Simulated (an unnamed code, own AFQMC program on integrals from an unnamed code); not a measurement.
# The germanium atom (triplet): AFQMC on the coupled-cluster ladder, 6-31G, part 2 of 2

unnamed code, Gaussian basis, and an in-house AFQMC program on its integrals; all values are calculated; 6-31G, frozen cores. Earlier steps stand in the parts before.

**11. B2PLYP (unrestricted)**

in.yaml

```yaml
crystal:
  periodic: [false, false, false]
  atoms:
    - {symbol: Ge, position_ang: [0.000000, 0.000000, 0.000000]}
basis:
  gaussian: {orbitals: 6-31G}
magnetization: {spin_polarized: true, initial_magnetization: 2}
hamiltonian: {xc: {name: B2PLYP}}
correlation: {electrons: outside_noble_gas}
```

Launch:

```console
dft run in.yaml --threads 1 --pin off --events-out ev --progress --plain --max-ram 5632MiB --backend cpu
```

The program printed, cut to the lines that bear on the results:

```text
Functional definition: B2PLYP
  name "B2PLYP"
  cite "Grimme, J. Chem. Phys. 124, 034108 (2006) doi:10.1063/1.2148954"
  cite "Becke, Phys. Rev. A 38, 3098 (1988) doi:10.1103/PhysRevA.38.3098"
  cite "Lee, Yang & Parr, Phys. Rev. B 37, 785 (1988) doi:10.1103/PhysRevB.37.785"
[...]
195 factors; integrals over basis functions are off by at most 3.7e-4 eV
[...]
mean field -56494.94734399 eV, -2076.1510212411 hartree, gradient 2.5e-6 eV, S^2 2.000147; 0 other end points of the search recorded, 0 dependent functions left out
14 core orbitals not correlated: weight in the atoms' cores, before any rotation towards them, 1.000 or more for the frozen orbitals, at most 0.000 for the correlated occupied ones
reference -56494.94743211 eV, -2076.1510244793 hartree; 3, 1 occupied and 12, 14 virtual orbitals, 195 factors
second order -0.57158095 eV of doubles, -0.00000000 eV of singles
Total energy: -56495.10175897 eV, -2076.1566958867 hartree
```

It took 0.54 s on 1 thread of AMD EPYC 7R13 (Zen 3), shared host.

From the report: ⟨S²⟩ of the determinant 2.000 (pure triplet: 2.00).

**12. CCSDT(Q) on UHF**

Changes to in.yaml since step 11:

```diff
@@ -7,3 +7,2 @@
 magnetization: {spin_polarized: true, initial_magnetization: 2}
-hamiltonian: {xc: {name: B2PLYP}}
-correlation: {electrons: outside_noble_gas}
+correlation: {method: ccsdt_q, electrons: outside_noble_gas}
```

Launch:

```console
dft run in.yaml --threads 1 --pin off --events-out ev --progress --plain --max-ram 16896MiB --backend cuda --devices 0, --max-vram 18GiB
```

The program printed, cut to the lines that bear on the results:

```text
Functional definition: HF
  name "HF"
  cite "Fock, Z. Phys. 61, 126 (1930) doi:10.1007/BF01340294"
  parent pbe
[...]
247 factors; integrals over basis functions are off by at most 4.1e-8 eV
[...]
mean field -56463.33317626 eV, -2074.9892220059 hartree, gradient 7.3e-6 eV, S^2 2.000381; 4 other end points of the search recorded, 0 dependent functions left out
14 core orbitals not correlated: weight in the atoms' cores, before any rotation towards them, 1.000 or more for the frozen orbitals, at most 0.000 for the correlated occupied ones
reference -56463.33317626 eV, -2074.9892220059 hartree; 3, 1 occupied and 12, 14 virtual orbitals, 247 factors
second order -0.45368853 eV of doubles, -0.00000000 eV of singles
cycle   1  -0.59004606 eV  change   -1.4e-1 eV  update   3.8e-2
[...]
cycle   9  -0.67441988 eV  change    4.2e-8 eV  update   1.2e-7
perturbative correction -0.00001939 eV, -0.0000007124 hartree
Total energy: -56464.00761553 eV, -2075.0140071917 hartree
```

Run time: 1.4 s. Hardware: 1 × NVIDIA H100 80GB HBM3 with 1 thread of AMD EPYC 7R13 (Zen 3), shared host.

From the report: ⟨S²⟩ of the determinant 2.000 (pure triplet: 2.00); correlation -0.6744 eV; T1 0.006; largest double amplitude 0.10.

**13. Phaseless AFQMC, CISD trial on UHF**

It reads the integrals that the CCSD(T) run on this determinant wrote.

Launch:

```console
afqmc ham --method phaseless --trial cisd --walkers 4000 --populations 20 --least-time 60 --time-step 0.005 --steps-per-block 50 --equilibration-blocks 28 --max-blocks 4000 --target-error 7e-05 --factor-cut 1e-05 --start spin_pure --seed 1728 --release-times 0.24,0.5,1,1.5 --release-step 0.02 --release-every 3 --taylor-order 6
```

The program printed:

```text
orbitals 15  electrons 3 1  factors 89 of 195
reference energy -2074.98922128 Eh
CCSD correlation -0.02461280 Eh in 9 cycles, weight of the determinant in the CISD state 0.9746
energy of the start -2075.013833 Eh
 block  time / (1/Eh)  mean weight  energy / Eh
     1     0.250  0.9999  -2075.013837
     2     0.500  1.0000  -2075.013851
     3     0.750  1.0000  -2075.013874
     4     1.000  1.0000  -2075.013897
     5     1.250  1.0001  -2075.013910
     6     1.500  1.0000  -2075.013923
     7     1.750  1.0000  -2075.013934
     8     2.000  0.9999  -2075.013947
     9     2.250  1.0000  -2075.013955
    10     2.500  1.0000  -2075.013964
    11     2.750  0.9998  -2075.013978
    12     3.000  0.9999  -2075.013972
    13     3.250  1.0000  -2075.013965
    14     3.500  1.0000  -2075.013964
    15     3.750  1.0000  -2075.013965
    16     4.000  0.9999  -2075.013964
    17     4.250  1.0000  -2075.013962
    18     4.500  1.0000  -2075.013974
    19     4.750  1.0000  -2075.013975
    20     5.000  1.0000  -2075.013969
    21     5.250  1.0000  -2075.013977
    22     5.500  1.0000  -2075.013977
    23     5.750  1.0001  -2075.013985
    24     6.000  0.9998  -2075.013979
    25     6.250  0.9998  -2075.013987
    26     6.500  1.0000  -2075.013979
    27     6.750  1.0000  -2075.013988
    28     7.000  0.9999  -2075.013983
    29     7.250  1.0000  -2075.013981
    30     7.500  1.0000  -2075.013987
    31     7.750  1.0001  -2075.013986
    32     8.000  1.0000  -2075.013990
    33     8.250  1.0000  -2075.013998
    34     8.500  0.9999  -2075.014008
    35     8.750  1.0000  -2075.013996
    36     9.000  0.9999  -2075.013999
    37     9.250  1.0000  -2075.013990
    38     9.500  1.0001  -2075.013985
    39     9.750  1.0000  -2075.013976
    40    10.000  1.0000  -2075.013982
    41    10.250  1.0000  -2075.013983
    42    10.500  1.0000  -2075.013978
    43    10.750  0.9999  -2075.013979
    44    11.000  0.9998  -2075.013972
    45    11.250  1.0000  -2075.013971
    46    11.500  1.0000  -2075.013969
    47    11.750  1.0000  -2075.013981
    48    12.000  0.9999  -2075.013981
    49    12.250  0.9999  -2075.013969
    50    12.500  0.9999  -2075.013974
    51    12.750  1.0000  -2075.013979
    52    13.000  1.0000  -2075.013999
    53    13.250  1.0000  -2075.014008
    54    13.500  0.9999  -2075.014011
    55    13.750  0.9998  -2075.014020
    56    14.000  0.9999  -2075.014004
    57    14.250  0.9999  -2075.014013
    58    14.500  1.0000  -2075.014011
    59    14.750  1.0000  -2075.014000
    60    15.000  1.0000  -2075.014003
    61    15.250  1.0000  -2075.014034
    62    15.500  1.0000  -2075.014026
    63    15.750  0.9997  -2075.014007
    64    16.000  1.0000  -2075.013994
    65    16.250  1.0000  -2075.013991
    66    16.500  1.0000  -2075.014015
    67    16.750  0.9999  -2075.014018
    68    17.000  1.0001  -2075.014015
    69    17.250  0.9999  -2075.014027
    70    17.500  1.0001  -2075.014014
    71    17.750  1.0001  -2075.014010
    72    18.000  1.0001  -2075.013996
    73    18.250  0.9999  -2075.013988
    74    18.500  1.0000  -2075.014002
    75    18.750  0.9999  -2075.013977
    76    19.000  0.9999  -2075.013974
    77    19.250  1.0000  -2075.013972
    78    19.500  0.9998  -2075.013985
error from the spread of 20 populations
released: time / (1/Eh)  energy / Eh  error  mean overlap
  0.24  -2075.014002  0.000003  0.9994
  0.50  -2075.014003  0.000002  0.9986
  1.00  -2075.014000  0.000003  0.9990
  1.50  -2075.014004  0.000002  0.9986
energy -2075.013995 +/- 0.000004 Eh
```

Energy -56464.0073 ± 0.0001 eV. Caveats: constraint bias not in the error.

**14. Phaseless AFQMC, single-determinant trial on UHF**

It reads the integrals that the CCSD(T) run on this determinant wrote.

Launch:

```console
afqmc ham --method phaseless --trial hf --walkers 4000 --populations 20 --least-time 40 --time-step 0.005 --steps-per-block 20 --equilibration-blocks 112 --max-blocks 4000 --target-error 0.00036 --factor-cut 1e-05 --start spin_pure --seed 2481 --taylor-order 6
```

The program printed:

```text
orbitals 15  electrons 3 1  factors 89 of 195
reference energy -2074.98922128 Eh
CCSD correlation -0.02461280 Eh in 9 cycles, weight of the determinant in the CISD state 0.9746
energy of the start -2074.989226 Eh
 block  time / (1/Eh)  mean weight  energy / Eh
     1     0.100  1.0001  -2074.992356
     2     0.200  1.0001  -2074.994895
     3     0.300  1.0001  -2074.996906
     4     0.400  1.0001  -2074.998730
     5     0.500  1.0000  -2075.000110
     6     0.600  1.0001  -2075.001315
     7     0.700  1.0000  -2075.002506
     8     0.800  1.0001  -2075.003431
     9     0.900  1.0001  -2075.004500
    10     1.000  1.0000  -2075.005621
    13     1.300  1.0000  -2075.007900
    17     1.700  1.0001  -2075.009437
    21     2.100  1.0001  -2075.010814
    25     2.500  1.0000  -2075.011591
    29     2.900  1.0000  -2075.012223
    33     3.300  1.0000  -2075.012258
    37     3.700  1.0001  -2075.012703
    41     4.100  1.0000  -2075.012806
    45     4.500  0.9999  -2075.012839
    49     4.900  1.0000  -2075.013565
    53     5.300  1.0000  -2075.013940
    57     5.700  1.0001  -2075.013707
    61     6.100  1.0001  -2075.012563
    65     6.500  0.9999  -2075.013439
    69     6.900  1.0000  -2075.013034
    73     7.300  1.0000  -2075.013320
    77     7.700  0.9999  -2075.013469
    81     8.100  1.0000  -2075.013635
    85     8.500  1.0000  -2075.012660
    89     8.900  1.0000  -2075.013190
    93     9.300  1.0000  -2075.013479
    97     9.700  1.0000  -2075.013223
   101    10.100  0.9999  -2075.013537
   105    10.500  1.0001  -2075.012688
   109    10.900  0.9998  -2075.012926
   113    11.300  1.0001  -2075.013315
   117    11.700  1.0000  -2075.013014
   121    12.100  0.9998  -2075.012294
   125    12.500  1.0001  -2075.012340
   129    12.900  0.9999  -2075.012190
   133    13.300  1.0001  -2075.014239
   137    13.700  0.9998  -2075.013067
   141    14.100  1.0001  -2075.012844
   145    14.500  1.0001  -2075.012666
   149    14.900  1.0000  -2075.013427
   153    15.300  1.0000  -2075.012296
   157    15.700  1.0000  -2075.012633
   161    16.100  1.0000  -2075.013088
   165    16.500  0.9999  -2075.013418
   169    16.900  1.0000  -2075.013615
   173    17.300  1.0000  -2075.013048
   177    17.700  1.0000  -2075.013646
   181    18.100  1.0001  -2075.013938
   185    18.500  1.0000  -2075.013292
   189    18.900  0.9999  -2075.012719
error from the spread of 20 populations
energy -2075.013006 +/- 0.000231 Eh
```

Energy -56463.9804 ± 0.0063 eV. Caveats: constraint bias not in the error.

**15. Free-projection AFQMC, CISD trial on UHF**

It reads the integrals that the CCSD(T) run on this determinant wrote.

Launch:

```console
afqmc ham --method free --trial cisd --walkers 4000 --time-step 0.03 --max-blocks 4000 --target-error 0.00014 --factor-cut 1e-05 --seed 3446 --times 0,0.3,0.6,1.2,1.8,2.4,3.6,4.8,6 --taylor-order 8
```

The program printed:

```text
orbitals 15  electrons 3 1  factors 89 of 195
reference energy -2074.98922128 Eh
CCSD correlation -0.02461280 Eh in 9 cycles, weight of the determinant in the CISD state 0.9746
repeat  energy at the last time / Eh  error
    10  -2075.014000  0.000002
    20  -2075.014000  0.000001
    30  -2075.014002  0.000001
time / (1/Eh)  energy / Eh  error  mean overlap
  0.00  -2075.013833  0.000000  1.0261
  0.30  -2075.013911  0.000001  1.0257
  0.60  -2075.013945  0.000001  1.0261
  1.20  -2075.013977  0.000001  1.0262
  1.80  -2075.013992  0.000001  1.0262
  2.40  -2075.013999  0.000001  1.0258
  3.60  -2075.014000  0.000001  1.0259
  4.80  -2075.013999  0.000001  1.0260
  6.00  -2075.014002  0.000001  1.0260
energy -2075.014002 +/- 0.000001 Eh
```

Energy -56464.0075 ± 0.0000 eV. Caveats: remainder of the start not in the error.

**16. All levels side by side**

The full CI on restricted orbitals is not used as the yardstick for these unrestricted rows.

On the UHF determinant, counted from CCSDT(Q) (a yardstick, not exact):

```
                                                              level  energy (eV)  from CCSDT(Q) (kJ/mol)  statistical error (kJ/mol)
                                                                 HF  -56463.3332                   +65.1                                   
                                                                MP2  -56463.7868                   +21.3                                   
                                                               CCSD  -56464.0029                    +0.5                                   
                                                            CCSD(T)  -56464.0064                    +0.1                                   
                                                           CCSDT(Q)  -56464.0076                     0.0                                   
              Phaseless AFQMC, CISD trial, step 0.005, 4000 walkers  -56464.0073                     0.0                         0.0
Phaseless AFQMC, single-determinant trial, step 0.005, 4000 walkers  -56463.9804                    +2.6                         0.6
         Free-projection AFQMC, CISD trial, step 0.03, 4000 walkers  -56464.0075                     0.0                         0.0
```

The functionals' totals stand on their own zeros and serve differences with other points: PBE -56497.607 eV; r2SCAN -56505.620 eV; PBE0 -56499.281 eV; B3LYP -56507.626 eV; wB97M-V -56503.378 eV; B2PLYP -56495.102 eV.

**17. Results**

The summary covers parts 1 to 2.

| quantity | value |
| --- | --- |
| CCSD(T) on UHF from CCSDT(Q) | +0.1 kJ/mol |
| Phaseless AFQMC, CISD trial on UHF from CCSDT(Q) | 0.0 ± 0.0 kJ/mol |
| Phaseless AFQMC, single-determinant trial on UHF from CCSDT(Q) | +2.6 ± 0.6 kJ/mol |
| Free-projection AFQMC, CISD trial on UHF from CCSDT(Q) | 0.0 ± 0.0 kJ/mol |

On UHF the phaseless walk with the CISD trial lies 0.0 kJ/mol from CCSDT(Q), 4 times its error bar. A single-determinant trial moves the result by +2.6 kJ/mol. Free projection has no constraint; at the last time it gives 0.0 ± 0.0 kJ/mol, and from a start that isn't spin pure other spins can mix in. Error bars are statistical and leave out the constraint, the time step and what remains of the start.
